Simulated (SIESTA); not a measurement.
InAg:

```
In Ag
1.0
     3.46479    0.00000    0.00000
     0.00000    3.46479    0.00000
     0.00000    0.00000    3.46479
In Ag
1 1
Direct
  0.50000 0.50000 0.50000
  0.00000 0.00000 0.00000
```

The cell comes from a database or a generator and needn't be the stable form of this composition.

* Program: SIESTA 5.4.2
* Task: single point
* Functional: PBEsol
* Potentials or basis: PseudoDojo 0.4 standard (PBEsol files)
* Basis: DZP (energy shift 0.003 Ry; two zetas on semicore shells)
* Grid cutoff: 800 Ry
* Energy shift: 0.003 Ry
* k mesh: 8 × 8 × 8
* Occupations: fermi-dirac, width 0.05 eV
* Spin: no spin polarisation

On this cell: pressure -2.1 GPa; largest force zero by symmetry; band gap on the k mesh none (metal or under the smearing width).

The same run follows on a disturbed copy (atoms moved at random, drawn with an rms of 0.05 Å):

```
In Ag
1.0
     3.46479    0.00000    0.00000
     0.00000    3.46479    0.00000
     0.00000    0.00000    3.46479
In Ag
1 1
Direct
  0.49706 0.48652 0.50107
  0.00221 0.00521 0.98788
```

What changes?

The energy (extrapolated to zero smearing) moves by +3.4 meV/atom; pressure -2.0 GPa; largest force 0.167 eV/Å; band gap on the k mesh none (metal or under the smearing width).

Forces in eV/Å, atoms in the order of the input:
```
In   0.036  0.132 -0.095
Ag  -0.037 -0.132  0.095
```

Stress tensor (GPa, compression positive):
```
-1.97  0.05 -0.03
 0.05 -2.05 -0.13
-0.03 -0.13 -2.01
```

Caveats: short orbitals over semicore shells can move pressures by several GPa; the basis of atomic orbitals isn't converged, which shifts pressures, moduli and gaps.

Cost: two timed runs behind this (PBEsol single point; inputs of 2 atoms) took 73 s of wall time each, on one thread of Intel Xeon 6975P-C (Granite Rapids). Launch command of the longer: `siesta < InAg.fdf > InAg.out 2>&1`. The hosts were shared with other jobs, which can slow a run.
